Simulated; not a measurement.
# MgCu4Sn: structure and electronic properties, part 3 of 3

Aim: for MgCu4Sn, relax cell and atoms, see whether it has a gap, which orbitals make up the states near it and how charge is shared and compare with the cell as listed.

DFT r2SCAN, scalar-relativistic, plane waves, PAW.

### 6 Atoms relaxed in the listed cell

The COD entry's cell or inner coordinates are ideal or old and differ from later refinements, so a difference from it is no clean test against experiment.

input.yaml

```yaml
crystal:
  lattice:
    - [0.0, 3.521, 3.521]
    - [3.521, 0.0, 3.521]
    - [3.521, 3.521, 0.0]
  atoms:
    - { symbol: Mg, position: [0.75, 0.75, 0.75] }
    - { symbol: Cu, position: [0.375, 0.875, 0.375] }
    - { symbol: Cu, position: [0.375, 0.375, 0.875] }
    - { symbol: Cu, position: [0.375, 0.375, 0.375] }
    - { symbol: Cu, position: [0.875, 0.375, 0.375] }
    - { symbol: Sn, position: [0.0, 0.0, 0.0] }
basis:
  ecutwfc: 500
kpoints:
  mp_grid: { grid: [10, 10, 10] }
hamiltonian:
  xc: r2scan
scf:
  occupations: { method: gaussian, width: 0.1 }
output:
  forces: true
  stress: true
  eigenvalues: true
  write_density: true
  write_potential: true
  elf: true
  volumetric_format: npy
relax:
  adjacent_minimum: "off"
  f_tol: 0.01
  max_steps: 40
```

On the command line:

```bash
$ dft run input.yaml --threads 1 --pin off --max-ram 2560MiB --backend cpu --events-out ev --progress --plain --runs-dir out
```

Standard output, shortened:

```text
Warning: output.stress: scf.convergence.dr2_threshold = 1e-7 eV (the SCF's general default) is looser than the 6e-10 eV advised for a printed stress (1e-10 eV for each atom of the cell: 6). What an SCF threshold leaves in a stress goes as its square root, and in the free energy as the [...]
Warning: RAYON_NUM_THREADS=1 ignored (pool sized by the plan → 1); use --threads N
[...]
Pseudopotentials: kind: paw
Pseudopotential: Mg, paw, valence charge 10, recommended cutoff 500 eV (meta_gga), Mg.paw
Pseudopotential: Cu, paw, valence charge 19, recommended cutoff 500 eV (meta_gga), Cu.paw
[...]
--- Relaxed structure (4 steps of the walk, 4 accepted, 0 SCFs on fresh bases) ---
  F+E_penalty+E_count = -34490.69460953 eV   max|allowed force component| = 1.462e-5 eV/Å
  atoms:
    - { symbol: Mg, position: [0.75, 0.75, 0.75] }
    - { symbol: Cu, position: [0.375503007256398, 0.8734909782308058, 0.37550300725639807] }
    - { symbol: Cu, position: [0.375503007256398, 0.375503007256398, 0.8734909782308058] }
    - { symbol: Cu, position: [0.375503007256398, 0.375503007256398, 0.375503007256398] }
    - { symbol: Cu, position: [0.8734909782308058, 0.375503007256398, 0.37550300725639807] }
    - { symbol: Sn, position: [-1.026415007559873e-20, -1.026415007559898e-20, 3.079245022679648e-20] }
```

It took 2.9 min on 1 thread of Oxide Virtual Turin-like (Zen 5), shared host; peak memory 0.87 GiB.

The steps of the relaxation:

```csv
step,E - E(step 1) (eV/cell),largest force component (eV/Å)
1,0.0000,0.0725
2,-0.0010,0.0428
3,-0.0015,0.0000
4,-0.0015,0.0000
```

Step 1 is the start.

The maps below are laid out on this run's own conventional cell (a, b, c = 7.042, 7.042, 7.042 Å).

Density in a lattice plane of the grid's cell (edges 7.04 and 7.04 Å, at 0.124 of the third edge), which holds Cu.

Ten even steps from ' ' (0.11 e/Å³) to '@' (42.34 e/Å³):
```
                  ..                            
                ==@@++                          
                ==@@++                          
                  ..                            
                                                
      ..                                        
    ++@@==                                      
    ++@@==                                      
      ..                                        
                                                
                                          ..    
                                        ==@@++  
                                        ==@@++  
                                          ..    
                                                
                              ..                
                            ++@@==              
                            ++@@==              
                              ..                
                                                
```
Columns run along the first of these edges and rows up along the second, over one cell in 24 and 20 even steps from the bottom left corner. Atoms in the plane (fractional): Cu at (0.12, 0.62), Cu at (0.62, 0.12), Cu at (0.38, 0.88), Cu at (0.88, 0.38).

ELF in the same plane.

Ten even steps from ' ' (0.05) to '@' (0.80):
```
------====::....::--::....------::----======----
------==--::..::##@@##::..::======------======--
========--::..::##@@##::..::====::......::======
----::::::::....::--::....::--::..        ::====
::..........::..........::----::          ::----
....::--::....::::::::----====::        ..::--::
..::##@@##::..::--==============--......::====::
..::##@@##::..::====--------======------======::
....::--::....::====----------======----::------
::::........::--==------::------==--::........::
..------::----======----------====::....::--::..
..::======------======--------==--::..::##@@##::
..::====::......::==============--::..::##@@##::
..::--::..        ::====----::::::::....::--::..
::----::          ::----::..........::..........
--====::        ..::--::....::--::....::::::::--
========--......::====::..::##@@##::..::--======
----======------======::..::##@@##::..::====----
------======----::------....::--::....::====----
::------==--::........::::::........::--==------
```
Columns run along the first of these edges and rows up along the second, over one cell in 24 and 20 even steps from the bottom left corner. Atoms in the plane (fractional): Cu at (0.12, 0.62), Cu at (0.62, 0.12), Cu at (0.38, 0.88), Cu at (0.88, 0.38).

Both are smooth fields of the valence electrons: close to the nuclei they are not physical.

### 7 Results

The summary covers parts 1 to 3. Changes of volume or cell count from the first structure of part 1.

```
                                                               quantity                                                                      value
                                            relaxed cell (conventional)  a = 6.989 Å, b = 6.989 Å, c = 6.989 Å, α = 90.00°, β = 90.00°, γ = 90.00°
                                                   space group (0.01 Å)                                                            F-43m (No. 216)
                                                                 volume                                                              14.23 Å³/atom
formation energy (elements from runs with the same settings, not shown)                                                              -0.12 eV/atom
                                                                    gap                                                               none (metal)
                                              states at the Fermi level                                                       0.77 per eV per cell
                                                          Bader charges                                             Mg +1.62, Cu -0.36, Sn -0.19 e
                                                            listed cell            2.8 meV/atom above the relaxed cell, -2.5 GPa, gap none (metal)
                                             listed cell, atoms relaxed            2.6 meV/atom above the relaxed cell, -2.5 GPa, gap none (metal)
```

What this shows: Relaxation lowered the volume by 2.2 %. The start is a reported cell, which holds thermal expansion that this zero-temperature run lacks. It comes out metallic. Of the projected weight within 0.25 eV of the Fermi level, the largest part is Sn 5p (39 %) and Cu 3d (29 %). The projections leave out shells that the potentials don't hold, such as empty d states. Bader charges go up to 1.6 e. Held at the listed cell, the crystal is under -2.5 GPa and lies 2.6 meV/atom higher.
